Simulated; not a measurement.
# CSe2 (Cmce): a series of runs

The runs below take CSe2 through relaxation of cell and atoms, with r2SCAN.

Everything below comes from runs of the program. Logs are shortened: lines on timing, memory, paths and dates and some standing lists are left out, and cuts for length are marked.

### Step 1. The structure

Symmetry: Cmce, No. 64, orthorhombic system. Conventional cell: a = 7.140 Å, b = 5.990 Å, c = 9.463 Å, α = 90.00°, β = 90.00°, γ = 90.00°. Se (site symmetry m) is surrounded by 1 C at 1.71 Å. C (site symmetry 2/m) is surrounded by 2 Se at 1.71 Å.

The cell comes from a database or a generator and needn't be the stable form of this composition.

### Step 2. Relaxation of cell and atoms, r2SCAN

Input file input.yaml:

```yaml
crystal:
  lattice:
    - [3.569767, -2.99478, 0.0]
    - [3.569767, 2.99478, 0.0]
    - [0.0, 0.0, 9.462652]
  atoms:
    - { symbol: Se, position: [0.212422, 0.787578, 0.879385] }
    - { symbol: Se, position: [0.787578, 0.212422, 0.120615] }
    - { symbol: Se, position: [0.287578, 0.712422, 0.379385] }
    - { symbol: Se, position: [0.712422, 0.287578, 0.620615] }
    - { symbol: C, position: [0.0, 0.0, 0.0] }
    - { symbol: C, position: [0.5, 0.5, 0.5] }
hamiltonian:
  xc: r2scan
  pseudopotentials: { kind: paw }
kpoints:
  mp_grid: { grid: [6, 6, 3] }
scf:
  occupations: { method: fermi_dirac, width: 0.05 }
output:
  forces: true
  stress: true
  eigenvalues: true
relax:
  f_tol: 0.01
  max_steps: 40
  cell: { stress_tol: 0.05 }
```

Potentials or basis: built-in PAW.

On the command line:

```console
dft run input.yaml --threads 2 --pin off --max-ram 5632MiB --backend cpu --events-out ev --progress --plain --runs-dir out
```

What it wrote:

```text
Warning: RAYON_NUM_THREADS=2 ignored (pool sized by the plan → 2); use --threads N
Engine: dft, aarch64-unknown-linux-gnu
Pseudopotentials: kind: paw
Pseudopotential: Se, paw, valence charge 16, recommended cutoff 500 eV (meta_gga), Se.paw
Pseudopotential: C, paw, valence charge 4, recommended cutoff 500 eV (meta_gga), C.paw
Functional definition: r2SCAN
  parameter k0 = 0.174
  parameter k1 = 0.065
  parameter a1 = 4.9479
  exchange = r2scan_x(k0 = k0, k1 = k1, a1 = a1)
  correlation = r2scan_c
Crystal: 6 atoms, lattice volume = 202.324 Å³
Basis set: ecut = 500 eV, 5157 PW (Γ), exchange–correlation on 144×144×288 points (64 copies of the dense FFT grid, shifted against one another)
Bands: 44, of which v1, the nominal top of the filled ones, is band 36 counted from 1 (35 counted from 0)
Symmetry: 8 space group operations
Space group: Cmce (ITA 64), of the structure as read, at distance tolerance 5.9e-5 Å
k-points: 26 of 108
Non-local potential: Se, projectors of the file, l = 0: 2, l = 1: 2, l = 2: 3, l = 3: 1
Non-local potential: C, projectors of the file, l = 0: 2, l = 1: 2, l = 2: 1
PAW form: soft (Blöchl's): semilocal exchange-correlation on the pseudo side does not see the compensation charge
PAW frozen core: Se, regenerated for the run's functional (the file was generated under x = pbe(κ = 0.804, μ = 0.2195149727645171), c = pbe(β = 0.06672455060314922))
PAW frozen core: C, regenerated for the run's functional (the file was generated under x = pbe(κ = 0.804, μ = 0.2195149727645171), c = pbe(β = 0.06672455060314922))
PAW one-centre angular grid: Se, 590 points (default); XC on 160 Gauss nodes
PAW one-centre angular grid: C, 302 points (default); XC on 239 of its mesh's 2573 points in the sphere
Initial density: superposition of atomic densities (neutral atoms: chi_scale 0, normalization atom), corrected by the library's trained network
Initial wavefunctions: pseudopotential atomic-orbital guess
Functional: x = r2scan, c = r2scan; τ floored in thin density (d = 2e-4 eV/Å³)
SCF iter   1: F=—  HF=-22411.875071 eV  |F-HF|=—  |Δ(HF+E_count)|=         —  Δρ=8.98e-3  dr2=2.74e-1  dr2_τ=1.15e-1  ethr=1.77e-3  ⟨swp⟩=6.2  Hψ=4423  notcnv=0
preconditioner: auto → Resta (q_TF=auto, 2.297 Å⁻¹)  ε∞=2.9  [insulator: Δε(μ)=2.684 eV  Ē_g=10.710 eV  σ=0.050 eV  W_gap=1.00  n_scr=42 (ndim 8)  ℏωp=14.8 eV  f_vac=0.257  D(μ)=0.00/eV (n_scr^D=0)  ε∞_Penn≈2.9]
SCF iter   2: F=—  HF=-22411.850803 eV  |F-HF|=—  |Δ(HF+E_count)|=   2.43e-2  Δρ=3.27e-3  dr2=3.25e-2  dr2_τ=1.34e-2  ethr=3.81e-4  ⟨swp⟩=3.0  Hψ=1933  notcnv=0  defer=94
SCF iter   3: F=—  HF=-22411.846441 eV  |F-HF|=—  |Δ(HF+E_count)|=   4.36e-3  Δρ=1.19e-3  dr2=1.37e-3  dr2_τ=3.13e-5  ethr=4.51e-5  ⟨swp⟩=2.0  Hψ=1580  notcnv=0  defer=94
SCF iter   4: F=—  HF=-22411.848375 eV  |F-HF|=—  |Δ(HF+E_count)|=   1.93e-3  Δρ=1.82e-4  dr2=7.32e-5  dr2_τ=3.16e-6  ethr=1.90e-6  ⟨swp⟩=3.0  Hψ=2179  notcnv=0  defer=94
SCF iter   5: F=—  HF=-22411.848384 eV  |F-HF|=—  |Δ(HF+E_count)|=   9.57e-6  Δρ=1.03e-4  dr2=1.91e-5  dr2_τ=2.54e-7  ethr=1.02e-7  ⟨swp⟩=2.0  Hψ=1986  notcnv=0  defer=94
SCF iter   6: F=—  HF=-22411.848390 eV  |F-HF|=—  |Δ(HF+E_count)|=   5.79e-6  Δρ=2.07e-5  dr2=1.05e-6  dr2_τ=7.04e-8  ethr=2.65e-8  ⟨swp⟩=2.0  Hψ=1466  notcnv=0  defer=94
SCF iter   7: F=—  HF=-22411.848392 eV  |F-HF|=—  |Δ(HF+E_count)|=   1.56e-6  Δρ=8.56e-6  dr2=1.37e-7  dr2_τ=2.49e-9  ethr=1.39e-10  ⟨swp⟩=10.8  Hψ=5486  notcnv=0
SCF iter   8: F=-22411.848392 eV  HF=-22411.848392 eV  |F-HF|=4.09e-9  |Δ(HF+E_count)|=   1.66e-7  Δρ=1.10e-6  dr2=3.30e-9  dr2_τ=4.09e-11  ethr=1.39e-10  ⟨swp⟩=5.8  Hψ=3898  notcnv=0
SCF 1 converged in 8 iterations: F = -22411.848392 eV  dr2 = 3.30e-9
relax step   1: F+E_penalty+E_count = -22411.84839190 eV  Δ(F+E_penalty+E_count) = +0.000e0 eV  max|allowed force component| = 4.838e-1 eV/Å  Δτ_max = 0.0000 Å  P = -1.379 GPa  Ω = 202.324 Å³  (8 SCF iters, dr2 threshold 1.00e-7 eV, accepted)
Crystal: 6 atoms, lattice volume = 197.493 Å³
[... 67 lines left out ...]
SCF iter   1: F=—  HF=-22411.881665 eV  |F-HF|=—  |Δ(HF+E_count)|=         —  Δρ=3.94e-5  dr2=2.50e-7  dr2_τ=7.01e-7  ethr=6.57e-7  ⟨swp⟩=3.0  Hψ=6911  notcnv=0
eigensolver tolerance schedule: the retry pair's looser diagonalisation over-reported the residual by 1894.55 of it (diagonalisation noise at 0.67 of the residual, at the tolerance the schedule requests for it); recorded, not acted on — ethr = c·dr2/N_el stays at c = 1.0e-1
preconditioner: auto → Resta (q_TF=auto, 2.324 Å⁻¹)  ε∞=3.0  [insulator: Δε(μ)=2.408 eV  Ē_g=10.877 eV  σ=0.050 eV  W_gap=1.00  n_scr=42 (ndim 8)  ℏωp=15.3 eV  f_vac=0.213  D(μ)=0.00/eV (n_scr^D=0)  ε∞_Penn≈3.0]
SCF iter   2: F=—  HF=-22411.881720 eV  |F-HF|=—  |Δ(HF+E_count)|=   5.53e-5  Δρ=2.07e-5  dr2=7.07e-8  dr2_τ=7.17e-8  ethr=3.47e-10  ⟨swp⟩=2.7  Hψ=2156  notcnv=0
SCF iter   3: F=—  HF=-22411.881721 eV  |F-HF|=—  |Δ(HF+E_count)|=   7.32e-7  Δρ=1.47e-6  dr2=3.05e-9  dr2_τ=5.51e-10  ethr=9.82e-11  ⟨swp⟩=2.0  Hψ=1560  notcnv=0
SCF iter   4: F=—  HF=-22411.881721 eV  |F-HF|=—  |Δ(HF+E_count)|=   1.98e-9  Δρ=5.95e-7  dr2=5.24e-10  dr2_τ=8.90e-11  ethr=4.24e-12  ⟨swp⟩=2.0  Hψ=1926  notcnv=0
SCF iter   5: F=-22411.881721 eV  HF=-22411.881721 eV  |F-HF|=1.46e-11  |Δ(HF+E_count)|=  9.09e-11  Δρ=2.11e-7  dr2=5.52e-11  dr2_τ=4.12e-12  ethr=1.00e-12  ⟨swp⟩=3.5  Hψ=4183  notcnv=0
SCF 7 converged in 5 iterations: F = -22411.881721 eV  dr2 = 5.52e-11
relax step   7: F+E_penalty+E_count = -22411.88172067 eV  Δ(F+E_penalty+E_count) = +5.779e-4 eV  max|allowed force component| = 3.770e-3 eV/Å  Δτ_max = 0.0000 Å  P = -0.001 GPa  Ω = 188.702 Å³  stress off target by 2.13e-2 GPa  SCF on the basis re-selected at this cell (its energy is not comparable with the rows above)  (5 SCF iters)
basis re-selected at this cell: Δ(F+E_penalty+E_count) = +5.779e-4 eV, ΔP = +0.001 GPa vs the last step (what re-selecting the basis moved, of the pressure what is left beyond the Pulay correction that the steps carried, after the strain that the cell walked since its last selection, with what the two solves' SCF thresholds leave and, on support functions, any second-order correction that the steps lacked; it is no measure of the basis error at this ecutwfc). This SCF's stress stands 2.13e-2 GPa from its target on what of the cell is left free (relax.cell.stress_tol is 5.00e-2 GPa) and its largest allowed force component is 3.77e-3 eV/Å (relax.f_tol is 1.00e-2 eV/Å): within both
SCF converged after 5 iterations
Free energy (F): -22411.881721 eV
Harris-Foulkes:  -22411.881721 eV  (|F-HF|=1.46e-11)
Internal energy: -22411.881721 eV  (E = F + TS)
E sigma→0 (E₀):  -22411.881721 eV
Fermi energy:    3.049529 eV
--- Per-component energies (eV) ---
  E_band       = -1978.251615
  E_kinetic    = 635.776209
  E_local      = -12197.993294  (includes V_loc(G=0)·N_el)
  E_nonlocal   = -2323.434816
  E_hartree    = 5803.779841
  E_xc         = -478.712576
  E_vxc        = -543.444274  (∫ρ·V_xc dr)
  E_paw        = -7901.861834  (= ΣΔE_a)
  E_vpaw       = 813.574051  (= ΣTr[D̂ρ^β])
  E_aug_tail   = -0.000846  (compensation charges beyond the density's cutoff)
  E_vtau       = 29.711495  (kinetic-family band-sum trace: ∫τ·v_τ [+ j·A + Jᵃ·Aᵃ] dr)
  E_ewald      = -5942.325776
  E_core_change = -7.108628  (= ΣΔE_core)
  E_smearing   = -0.000000  (= −TS)
  E_closure    = -0.000000  (closes the sum)
  Σ components = -22411.881721   (vs F -22411.881721, Δ=0.00e0)
--- Forces (eV/Å), atoms counted from 1 ---
  atom   1  Se     0.00000000     0.00377034     0.00367565
  atom   2  Se     0.00000000    -0.00377034    -0.00367565
  atom   3  Se     0.00000000    -0.00377034     0.00367565
  atom   4  Se     0.00000000     0.00377034    -0.00367565
  atom   5  C      0.00000000     0.00000000     0.00000000
  atom   6  C      0.00000000     0.00000000     0.00000000
  max |Σ_I F_I| component: 1.73e-18 eV/Å
--- Stress (GPa, compression-positive) ---
        0.015866       0.000000       0.000000
        0.000000       0.001444       0.000000
        0.000000       0.000000      -0.021301
  P = ⅓ Tr σ = -0.0013 GPa (-0.013 kbar)
--- Band table (eV; the first three rows and the last of 26) ---
  k-point 0: bands = ["-46.1497", "-46.1494", "-46.1483", "-46.1481", "-46.0605", "-46.0604", "-46.0592", "-46.0591", "-46.0573", "-46.0572", "-46.0561", "-46.0560", "-45.9410", "-45.9410", "-45.9409", "-45.9409", "-45.9409", "-45.9408", "-45.9408", "-45.9408", "-13.9359", "-13.7956", "-11.7697", "-11.5511", "-5.7601", "-5.3950", "-3.0550", "-2.4509", "-1.1215", "-1.0067", "-0.9037", "-0.8085", "0.6522", "0.9025", "0.9978", "1.3955", "4.2726", "4.5653", "5.0105", "5.4351", "6.7314", "7.3683", "9.1140", "9.5526"]
  k-point 1: bands = ["-46.1496", "-46.1495", "-46.1482", "-46.1481", "-46.0604", "-46.0604", "-46.0592", "-46.0592", "-46.0573", "-46.0573", "-46.0561", "-46.0560", "-45.9410", "-45.9410", "-45.9409", "-45.9409", "-45.9409", "-45.9409", "-45.9408", "-45.9408", "-13.9031", "-13.8332", "-11.7127", "-11.6036", "-5.6856", "-5.5065", "-2.8448", "-2.5346", "-1.1697", "-1.1303", "-0.8823", "-0.8350", "0.7560", "0.9373", "1.0153", "1.2593", "4.4661", "4.7482", "4.8320", "5.1929", "7.2744", "7.6767", "8.5347", "8.5739"]
  k-point 2: bands = ["-46.1497", "-46.1494", "-46.1483", "-46.1481", "-46.0605", "-46.0604", "-46.0592", "-46.0591", "-46.0573", "-46.0572", "-46.0561", "-46.0560", "-45.9410", "-45.9410", "-45.9409", "-45.9409", "-45.9409", "-45.9408", "-45.9408", "-45.9408", "-13.9053", "-13.7824", "-11.7665", "-11.5797", "-5.7478", "-5.4135", "-2.9910", "-2.5266", "-1.2923", "-1.2141", "-0.9811", "-0.9199", "0.8498", "0.9998", "1.1169", "1.3985", "4.3708", "4.5297", "4.9727", "5.2385", "7.2420", "7.4822", "8.7864", "9.0864"]
  k-point 25: bands = ["-46.1496", "-46.1495", "-46.1482", "-46.1481", "-46.0604", "-46.0604", "-46.0592", "-46.0591", "-46.0573", "-46.0573", "-46.0560", "-46.0560", "-45.9410", "-45.9410", "-45.9409", "-45.9409", "-45.9409", "-45.9408", "-45.9408", "-45.9408", "-13.7387", "-13.7009", "-11.7101", "-11.6766", "-5.6882", "-5.6681", "-2.6618", "-2.6342", "-2.0765", "-1.8611", "-1.4567", "-1.3715", "0.5985", "0.9377", "0.9984", "1.5291", "4.8057", "4.8715", "5.4010", "5.4371", "7.3620", "7.6002", "8.5528", "9.1790"]
--- Relaxed structure (6 steps of the walk, 6 accepted, 1 SCFs on fresh bases) ---
  F+E_penalty+E_count = -22411.88172067 eV   max|allowed force component| = 3.770e-3 eV/Å   (the final SCF, on the basis selected at the relaxed cell)
  cell:  # Å, volume = 188.7023 Å³
    - [3.432988778226877, -2.991588722365879, 0.0]
    - [3.432988778226877, 2.991588722365879, 0.0]
    - [0.0, 0.0, 9.186981085116521]
  atoms:
    - { symbol: Se, position: [0.2098235605276802, 0.7901764394723199, 0.8763641355703078] }
    - { symbol: Se, position: [0.7901764394723199, 0.2098235605276802, 0.1236358644296923] }
    - { symbol: Se, position: [0.2901764394723197, 0.7098235605276804, 0.37636413557030773] }
    - { symbol: Se, position: [0.7098235605276804, 0.2901764394723197, 0.6236358644296923] }
    - { symbol: C, position: [-1.9911686162824236e-19, 1.991168616282423e-19, -8.141184709687036e-34] }
    - { symbol: C, position: [0.5, 0.5, 0.5] }
```

Wall time 1.8 min (2 threads of Arm Neoverse V1, shared host); peak memory 0.94 GiB.

What came out:

| Quantity | Value |
| --- | --- |
| Free energy | -22411.8817 eV |
| Relaxed volume | 31.45 Å³/atom |
| Relaxed cell | a = 4.554 Å, b = 4.554 Å, c = 9.187 Å, α = 90.00°, β = 90.00°, γ = 82.14° |
| Space group after relaxing (to 0.05 Å) | Cmce (No. 64) |
| Energy gained by relaxing | 5.6 meV/atom |
| Ionic steps | 7 |
| Pressure after relaxing | 0.0 GPa |
| Largest force after relaxing | 0.005 eV/Å |
| Band gap on the k mesh | 2.41 eV, indirect (least direct gap 2.57 eV) |

Forces on the atoms (eV/Å):
```
Se   0.000  0.004  0.004
Se   0.000 -0.004 -0.004
Se   0.000 -0.004  0.004
Se   0.000  0.004 -0.004
C    0.000  0.000  0.000
C    0.000  0.000  0.000
```

Step by step:
| step | energy change (eV) | largest force (eV/Å) | volume (Å³) |
| --- | --- | --- | --- |
| 1 | 0.0000 | 0.6428 | 202.32 |
| 2 | -0.0200 | 0.2849 | 197.49 |
| 3 | -0.0282 | 0.0769 | 194.28 |
| 4 | -0.0322 | 0.0443 | 191.39 |
| 5 | -0.0338 | 0.0060 | 189.40 |
| 6 | -0.0339 | 0.0054 | 188.70 |
| 7 | -0.0333 | 0.0053 | 188.70 |

Final structure:
```xyz
6
Lattice="3.4330 -2.9916 0.0000 3.4330 2.9916 0.0000 0.0000 0.0000 9.1870" Properties=species:S:1:pos:R:3 pbc="T T T"
Se    3.4330    1.7362    8.0511
Se    3.4330   -1.7362    1.1358
Se    3.4330    1.2554    3.4577
Se    3.4330   -1.2554    5.7293
C     0.0000    0.0000    0.0000
C     3.4330    0.0000    4.5935
```

Caveat: odd divisions of the mesh miss points on the zone boundary, where band edges often lie, so the gap on the mesh can be too wide; the plane-wave basis is chosen anew once the cell has moved, so the energies of steps on either side of that aren't comparable; the PAW data sets come from PBE, with cores solved anew for the run's functional, which leaves a small shift of forces and pressure.

### Step 3. Relaxation of cell and atoms, r2SCAN, target pressure 2 GPa, at which the enthalpy is minimised

input.yaml: that of step 2 with these lines changed.

```diff
@@ -26,2 +26,2 @@
   max_steps: 40
-  cell: { stress_tol: 0.05 }
+  cell: { stress_tol: 0.05, p_target: 2.0 }
```

Potentials or basis: built-in PAW.

On the command line:

```console
dft run input.yaml --threads 2 --pin off --max-ram 5632MiB --backend cpu --events-out ev --progress --plain --runs-dir out
```

Run time: 2.1 min. Hardware: 2 threads of Arm Neoverse V1, shared host; peak memory 0.95 GiB.

It converged, with:

| Item | Value |
| --- | --- |
| Free energy | -22411.7083 eV |
| Relaxed volume | 25.44 Å³/atom |
| Relaxed cell | a = 4.201 Å, b = 4.201 Å, c = 8.698 Å, α = 90.00°, β = 90.00°, γ = 83.75° |
| Space group after relaxing (to 0.05 Å) | Cmce (No. 64) |
| Energy change on relaxing (the enthalpy is what falls) | +23.4 meV/atom |
| Ionic steps | 7 |
| Pressure after relaxing | 2.0 GPa |
| Band gap on the k mesh | 1.68 eV, indirect (least direct gap 1.96 eV) |

The path:
```csv
step,energy change (eV),largest force (eV/Å),volume (Å³)
1,0.0000,0.6428,202.32
2,-0.0121,0.0930,175.56
3,0.1136,0.1289,155.29
4,0.1311,0.0235,153.30
5,0.1347,0.0021,152.84
6,0.1373,0.0005,152.63
7,0.1401,0.0006,152.63
```

Final structure:
```
CELL_PARAMETERS angstrom
3.12826 -2.80452 0.00000
3.12826 2.80452 0.00000
0.00000 0.00000 8.69830
ATOMIC_POSITIONS crystal
Se 0.22550 0.77450 0.87092
Se 0.77450 0.22550 0.12908
Se 0.27450 0.72550 0.37092
Se 0.72550 0.27450 0.62908
C 0.00000 0.00000 0.00000
C 0.50000 0.50000 0.50000
```

Levels at points of the mesh, in eV from the valence-band top:
```tsv
k point	band 34	band 35	band 36	band 37	band 38	band 39
(0.00, 0.00, 0.00)	-1.47	-1.37	-0.62	1.68	2.13	2.84
(0.00, -0.50, 0.00)	-1.14	-0.54	-0.54	2.21	2.21	2.88
(-0.50, -0.50, 0.00)	-2.00	-1.01	0.00	1.96	2.40	3.97
```

Caveat: the volume moved by over 15 %; odd divisions of the mesh miss points on the zone boundary, where band edges often lie, so the gap on the mesh can be too wide; the plane-wave basis is chosen anew once the cell has moved, so the energies of steps on either side of that aren't comparable; the PAW data sets come from PBE, with cores solved anew for the run's functional, which leaves a small shift of forces and pressure. A k mesh can miss the band edges.
